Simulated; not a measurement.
# GaAs: energy landscapes

Aim: for GaAs, disturb the structure and relax it again and break the symmetry and see whether a relaxation comes back.

Method: DFT PBE, scalar-relativistic, plane waves, PAW.

2 further runs of the same task are left out: 2 set aside as unsound or not needed.

### Step 1. The system as given

It takes space group F-43m (No. 216, cubic). Conventional cell: a = 5.745 Å, b = 5.745 Å, c = 5.745 Å, α = 90.00°, β = 90.00°, γ = 90.00°. Ga (site symmetry -43m) is surrounded by 4 As at 2.49 Å. Around As (site symmetry -43m) lie 4 Ga at 2.49 Å.

Structure file:

```
CELL_PARAMETERS angstrom
0.00000 -2.87269 -2.87269
-2.87269 0.00000 -2.87269
2.87269 2.87269 -5.74538
ATOMIC_POSITIONS crystal
Ga 0.00000 0.00000 0.00000
Ga 0.50000 0.50000 0.50000
As 0.37500 0.37500 0.87500
As 0.87500 0.87500 0.37500
```

It is built from the cell relaxed beforehand with the same method (23.71 Å³/atom).

### Step 2. The reference cell

The cell is repeated 2 times, 4 atoms in all. Reference values: F = -17279.7218 eV; pressure 0.01 GPa; largest force 0.001 eV/Å; gap on the mesh 0.16 eV. It was computed beforehand with the settings of the runs below.

### Step 3. The disturbance

All atoms moved at random, sigma 0.05 Å a component, cell strained at random, sigma 0.06. Displacements in the unstrained cell, with the mean shift removed:

```
atom  ux (Å)  uy (Å)  uz (Å)
 Ga1  -0.013   0.014   0.042
 Ga2   0.012   0.002  -0.013
 As3  -0.054   0.000   0.027
 As4   0.055  -0.016  -0.057
```

Strain (xx, yy, zz, yz, xz, xy; engineering shear): (-0.0540, -0.0665, 0.0102, 0.0578, -0.0933, 0.0122).

### Step 4. Single point of the disturbed structure

Input file input.yaml:

```yaml
crystal:
  lattice:
    - [0.1164624267, -2.7645293582, -2.9849804852]
    - [-2.5835227121, -0.1005125071, -2.7680055515]
    - [3.002964623, 2.5330464678, -5.8549405067]
  atoms:
    - { symbol: Ga, position: [-0.0085295015, 0.0009178589, -0.0035341837] }
    - { symbol: Ga, position: [0.5016373368, 0.4980808516, 0.5023785303] }
    - { symbol: As, position: [0.3679705068, 0.3867872309, 0.8678552576] }
    - { symbol: As, position: [0.8889216579, 0.8642140586, 0.3833003958] }
basis:
  ecutwfc: 420
kpoints:
  mp_grid: { grid: [12, 12, 10] }
hamiltonian:
  xc: pbe
scf:
  occupations: { method: gaussian, width: 0.03 }
output:
  forces: true
  stress: true
  eigenvalues: true
  write_density: true
  write_potential: true
  elf: true
  volumetric_format: npy
```

Launch:

```console
dft run input.yaml --threads 2 --pin off --max-ram 5120MiB --backend cpu --events-out ev --progress --plain --runs-dir out
```

What it wrote:

```text
Warning: RAYON_NUM_THREADS=2 ignored (pool sized by the plan → 2); use --threads N
Engine: dft, x86_64-unknown-linux-gnu
Pseudopotentials: kind: paw
Pseudopotential: Ga, paw, valence charge 13, recommended cutoff 420 eV (normal), Ga.paw
Pseudopotential: As, paw, valence charge 15, recommended cutoff 420 eV (normal), As.paw
Functional definition: PBE
  parameter kappa = 0.804
  parameter beta = 0.06672455060314922
  exchange = pbe_x(kappa = kappa, mu = beta*pi^2/3)
  correlation = pbe_c(beta = beta)
Crystal: 4 atoms, lattice volume = 84.315 Å³
Basis set: ecut = 420 eV, 1661 PW (Γ), exchange–correlation on 60×54×96 points (8 copies of the dense FFT grid, shifted against one another)
Bands: 34, of which v1, the nominal top of the filled ones, is band 28 counted from 1 (27 counted from 0)
Symmetry: 1 space group operations
Space group: P1 (ITA 1), of the structure as read, at distance tolerance 4.4e-5 Å
k-points: 724 of 1440 (time reversal used)
Non-local potential: Ga, projectors of the file, l = 0: 2, l = 1: 2, l = 2: 3, l = 3: 1
Non-local potential: As, projectors of the file, l = 0: 2, l = 1: 2, l = 2: 3, l = 3: 1
PAW form: soft (Blöchl's): semilocal exchange-correlation on the pseudo side does not see the compensation charge
PAW one-centre angular grid: Ga, 590 points (default); XC on 64 Gauss nodes
PAW one-centre angular grid: As, 590 points (default); XC on 64 Gauss nodes
Initial density: superposition of atomic densities (neutral atoms: chi_scale 0, normalization atom), corrected by the library's trained network
Initial wavefunctions: pseudopotential atomic-orbital guess
Functional: x = pbe(κ = 0.804, μ = 0.2195149727645171), c = pbe(β = 0.06672455060314922)
SCF iter   1: F=—  HF=-17278.992874 eV  |F-HF|=—  |Δ(HF+E_count)|=         —  Δρ=1.26e-3  dr2=1.83e-3  ethr=1.77e-3  ⟨swp⟩=6.2  Hψ=97119  notcnv=0
preconditioner: auto → Resta (q_TF=auto, 2.548 Å⁻¹)  ε∞=3.6  [insulator: Δε(μ)=0.128 eV  Ē_g=14.964 eV  σ=0.030 eV  W_gap=1.00  n_scr=26 (ndim 8)  ℏωp=24.3 eV  f_vac=0.061  D(μ)=0.00/eV (n_scr^D=0)  ε∞_Penn≈3.6]
SCF iter   2: F=—  HF=-17278.991504 eV  |F-HF|=—  |Δ(HF+E_count)|=   1.37e-3  Δρ=7.71e-4  dr2=5.24e-4  ethr=3.27e-6  ⟨swp⟩=2.3  Hψ=47814  notcnv=0  defer=150
SCF iter   3: F=—  HF=-17278.991475 eV  |F-HF|=—  |Δ(HF+E_count)|=   2.86e-5  Δρ=3.40e-4  dr2=1.35e-4  ethr=9.36e-7  ⟨swp⟩=2.0  Hψ=36342  notcnv=0  defer=150
SCF iter   4: F=—  HF=-17278.991508 eV  |F-HF|=—  |Δ(HF+E_count)|=   3.23e-5  Δρ=1.21e-4  dr2=1.23e-5  ethr=2.41e-7  ⟨swp⟩=2.0  Hψ=29330  notcnv=0  defer=150
SCF iter   5: F=—  HF=-17278.991515 eV  |F-HF|=—  |Δ(HF+E_count)|=   7.02e-6  Δρ=2.85e-5  dr2=9.57e-7  ethr=2.19e-8  ⟨swp⟩=2.0  Hψ=43810  notcnv=0  defer=150
SCF iter   6: F=—  HF=-17278.991516 eV  |F-HF|=—  |Δ(HF+E_count)|=   9.28e-7  Δρ=1.28e-5  dr2=1.73e-7  ethr=1.71e-9  ⟨swp⟩=2.0  Hψ=43811  notcnv=0  defer=150
SCF iter   7: F=-17278.991515 eV  HF=-17278.991515 eV  |F-HF|=1.81e-8  |Δ(HF+E_count)|=   1.41e-7  Δρ=4.93e-6  dr2=1.48e-8  ethr=1.79e-10  ⟨swp⟩=11.3  Hψ=194244  notcnv=0
SCF 1 converged in 7 iterations: F = -17278.991515 eV  dr2 = 1.48e-8
  Residual-converged pass: ⟨swp⟩=1.0  Hψ=27514  notcnv=0  max |occ|·‖R‖ = 7.0e-9 eV (tolerance 1.0e-8 eV)  dr2=1.48e-8  dr2_onsite=6.52e-9  max |Δocc| = 3.6e-13
SCF converged after 7 iterations
Free energy (F): -17278.991515 eV
Harris-Foulkes:  -17278.991515 eV  (|F-HF|=1.81e-8)
Internal energy: -17278.991515 eV  (E = F + TS)
E sigma→0 (E₀):  -17278.991515 eV
Entropy (-TS):   -0.000000 eV (-0.000 meV/atom)
Fermi energy:    9.450008 eV
--- Per-component energies (eV) ---
  E_band       = -578.058893
  E_kinetic    = 443.475109
  E_local      = -7650.028496  (includes V_loc(G=0)·N_el)
  E_nonlocal   = -492.133314
  E_hartree    = 3877.551129
  E_xc         = -299.411224
  E_vxc        = -278.245801  (∫ρ·V_xc dr)
  E_paw        = -7647.021601  (= ΣΔE_a)
  E_vpaw       = -356.231465  (= ΣTr[D̂ρ^β])
  E_aug_tail   = -0.000226  (compensation charges beyond the density's cutoff)
  E_ewald      = -5511.422891
  E_smearing   = -0.000000  (= −TS)
  E_closure    = -0.000000  (closes the sum)
  Σ components = -17278.991515   (vs F -17278.991515, Δ=0.00e0)
--- Forces (eV/Å), atoms counted from 1 ---
  atom   1  Ga    -0.80937151     1.31494957    -1.11792666
  atom   2  Ga    -0.84359388     0.54168123    -0.37166852
  atom   3  As     1.48871504    -0.73040052     0.41002391
  atom   4  As     0.16425940    -1.12625464     1.07956206
  max |Σ_I F_I| component: 2.44e-5 eV/Å
--- Stress (GPa, compression-positive) ---
       12.105537      -3.491886       8.774819
       -3.491886      12.611813      -6.606697
        8.774819      -6.606697       7.906689
  P = ⅓ Tr σ = 10.8747 GPa (108.747 kbar)
--- Band table (eV; the first three rows and the last of 724) ---
  k-point 0: bands = ["-26.0837", "-26.0765", "-26.0705", "-26.0643", "-26.0584", "-26.0564", "-26.0476", "-26.0457", "-26.0377", "-26.0300", "-5.9216", "-5.8363", "-5.7942", "-5.7890", "-5.7738", "-5.7586", "-5.7084", "-5.6989", "-5.6965", "-5.6763", "-4.1057", "-2.2392", "2.2078", "7.8327", "8.2583", "8.8209", "9.1601", "9.3829", "9.9271", "10.4605", "12.4099", "12.7963", "13.3691", "14.0945"]
  k-point 1: bands = ["-26.0837", "-26.0765", "-26.0705", "-26.0643", "-26.0584", "-26.0564", "-26.0476", "-26.0457", "-26.0377", "-26.0300", "-5.9200", "-5.8373", "-5.7941", "-5.7892", "-5.7742", "-5.7588", "-5.7087", "-5.6991", "-5.6966", "-5.6766", "-4.0751", "-2.3144", "2.3447", "7.8553", "8.2566", "8.4670", "9.0360", "9.2203", "10.3073", "10.5014", "12.5607", "12.8397", "13.3727", "14.1198"]
  k-point 2: bands = ["-26.0837", "-26.0765", "-26.0705", "-26.0643", "-26.0584", "-26.0564", "-26.0476", "-26.0457", "-26.0377", "-26.0300", "-5.9155", "-5.8407", "-5.7942", "-5.7893", "-5.7752", "-5.7595", "-5.7093", "-5.6997", "-5.6967", "-5.6775", "-3.9848", "-2.5131", "2.7280", "7.5941", "7.9223", "8.3099", "8.9071", "9.0857", "10.5086", "10.7614", "12.7132", "13.2237", "13.3777", "14.2107"]
  k-point 723: bands = ["-26.0831", "-26.0760", "-26.0700", "-26.0645", "-26.0575", "-26.0555", "-26.0470", "-26.0459", "-26.0381", "-26.0288", "-5.9518", "-5.9273", "-5.7703", "-5.7580", "-5.7415", "-5.7359", "-5.7065", "-5.6997", "-5.6951", "-5.6886", "-1.9560", "-1.7804", "2.4605", "2.5308", "5.5320", "5.6822", "7.1620", "7.4321", "11.6576", "11.7812", "13.7369", "14.3244", "15.2443", "15.4551"]
```

Run time: 2.4 min. Hardware: 2 threads of Intel Xeon Platinum 8488C (Sapphire Rapids), shared host; peak memory 1.6 GiB.

Density in a lattice plane of the grid's cell (edges 4.07 and 7.05 Å, at 0.001 of the third edge), which holds Ga.

Values in e/Å³, 12 rows by 6 columns:
```
 2.92  1.02  0.27  0.24  0.22  0.38
 0.18  0.23  0.16  0.18  0.17  0.14
 0.07  0.06  0.06  0.08  0.09  0.06
 0.02  0.03  0.03  0.05  0.07  0.05
 0.06  0.04  0.05  0.10  0.18  0.13
 0.17  0.07  0.07  0.18  0.55  0.52
 0.51  0.12  0.07  0.21  1.26  4.79
 1.00  0.16  0.05  0.11  0.55  5.21
 0.50  0.14  0.03  0.05  0.19  0.58
 0.34  0.12  0.04  0.04  0.12  0.34
 1.66  0.25  0.08  0.07  0.15  1.08
50.60  1.15  0.19  0.16  0.23  2.04
```
Columns run along the first of these edges and rows up along the second, over one cell in 6 and 12 even steps from the bottom left corner. Atoms in the plane (fractional): Ga at (0.99, 1.00).

ELF in the same plane.

Ten even steps from '0' (0.02) to '9' (0.75):
```
00134788876320
22234788777532
33334567776543
22222235555322
01110012232210
00000000111000
00000000111000
00000012344321
21001135778764
63211246888887
76321247887788
87531136776447
87631124677446
87741002577777
98731000268999
98620000146899
55420000134445
23331111233322
01334444443210
50135666764310
```
Columns run along the first of these edges and rows up along the second, over one cell in 14 and 20 even steps from the bottom left corner. Atoms in the plane (fractional): Ga at (0.99, 1.00).

Both are smooth fields of the valence electrons: close to the nuclei they are not physical.

Maxima of ELF outside the ion cores: 0.78 on the As–Ga line, 1.1 Å from As.

### Step 5. Zero of energy

The reference gives a free energy of -8639.8596 eV, pressure -0.01 GPa, largest force 0.000 eV/Å and gap on the mesh 0.16 eV. It was computed beforehand with the settings of the runs below.

### Step 6. Breaking the symmetry

All atoms moved at random, sigma 0.1 Å a component, cell strained at random, sigma 0.01. Displacements in the unstrained cell, with the mean shift removed:

```
atom  ux (Å)  uy (Å)  uz (Å)
 Ga1   0.090   0.003  -0.026
 As2  -0.090  -0.003   0.026
```

Strain (xx, yy, zz, yz, xz, xy; engineering shear): (0.0115, -0.0040, 0.0108, -0.0205, 0.0202, -0.0098).

### Step 7. The disturbed cell, one point

Input file input.yaml:

```yaml
crystal:
  lattice:
    - [0.0149816184, 2.8317352951, 2.8742408974]
    - [2.9348209803, -0.0433991175, 2.9326216333]
    - [2.8918050646, 2.8471001153, -0.0003832019]
  atoms:
    - { symbol: Ga, position: [-0.0194547537, 0.0105663458, 0.0206205816] }
    - { symbol: As, position: [0.7694547537, 0.7394336542, 0.7293794184] }
basis:
  ecutwfc: 420
kpoints:
  mp_grid: { grid: [10, 10, 10] }
hamiltonian:
  xc: pbe
scf:
  occupations: { method: gaussian, width: 0.03 }
output:
  forces: true
  stress: true
  eigenvalues: true
```

Launch:

```console
dft run input.yaml --threads 2 --pin off --max-ram 5120MiB --backend cpu --events-out ev --progress --plain --runs-dir out
```

What it wrote (excerpt; [...] marks lines left out):

```text
Warning: RAYON_NUM_THREADS=2 ignored (pool sized by the plan → 2); use --threads N
[...]
Pseudopotentials: kind: paw
Pseudopotential: Ga, paw, valence charge 13, recommended cutoff 420 eV (normal), Ga.paw
Pseudopotential: As, paw, valence charge 15, recommended cutoff 420 eV (normal), As.paw
Functional definition: PBE
[...]
Crystal: 2 atoms, lattice volume = 48.270 Å³
Basis set: ecut = 420 eV, 939 PW (Γ), exchange–correlation on 54×60×60 points (8 copies of the dense FFT grid, shifted against one another)
Bands: 18, of which v1, the nominal top of the filled ones, is band 14 counted from 1 (13 counted from 0)
Symmetry: 1 space group operations
Space group: P1 (ITA 1), of the structure as read, at distance tolerance 3.6e-5 Å
k-points: 504 of 1000 (time reversal used)
[...]
SCF iter   1: F=—  HF=-8639.718814 eV  |F-HF|=—  |Δ(HF+E_count)|=         —  Δρ=1.75e-3  dr2=2.49e-3  ethr=1.77e-3  ⟨swp⟩=6.0  Hψ=43625  notcnv=0
[...]
SCF iter   7: F=-8639.717890 eV  HF=-8639.717890 eV  |F-HF|=1.32e-8  |Δ(HF+E_count)|=   1.43e-8  Δρ=5.21e-6  dr2=7.14e-9  ethr=1.06e-10  ⟨swp⟩=4.0  Hψ=32258  notcnv=0
[...]
SCF converged after 7 iterations
Free energy (F): -8639.717890 eV
[...]
E sigma→0 (E₀):  -8639.717873 eV
Entropy (-TS):   -0.000034 eV (-0.017 meV/atom)
Fermi energy:    7.703779 eV
[...]
--- Forces (eV/Å), atoms counted from 1 ---
  atom   1  Ga    -1.34904893    -0.38385327     0.57074599
  atom   2  As     1.34905202     0.38385148    -0.57074579
[...]
--- Stress (GPa, compression-positive) ---
       -1.193910       1.984233      -1.920839
        1.984233       0.518809      -2.308018
       -1.920839      -2.308018      -0.359703
  P = ⅓ Tr σ = -0.3449 GPa (-3.449 kbar)
--- Band table (eV; the first three rows and the last of 504) ---
  k-point 0: bands = ["-27.7753", "-27.7703", "-27.7500", "-27.7430", "-27.7385", "-7.4494", "-7.4206", "-7.4043", "-7.3555", "-7.3531", "-4.9603", "6.7174", "7.3058", "7.3388", "7.8210", "10.8866", "10.9012", "11.4655"]
[...]
```

Run time: 25 s. Hardware: 2 threads of Intel Xeon Platinum 8488C (Sapphire Rapids), shared host; peak memory 0.78 GiB.

(Continued in part 2 of 2.)
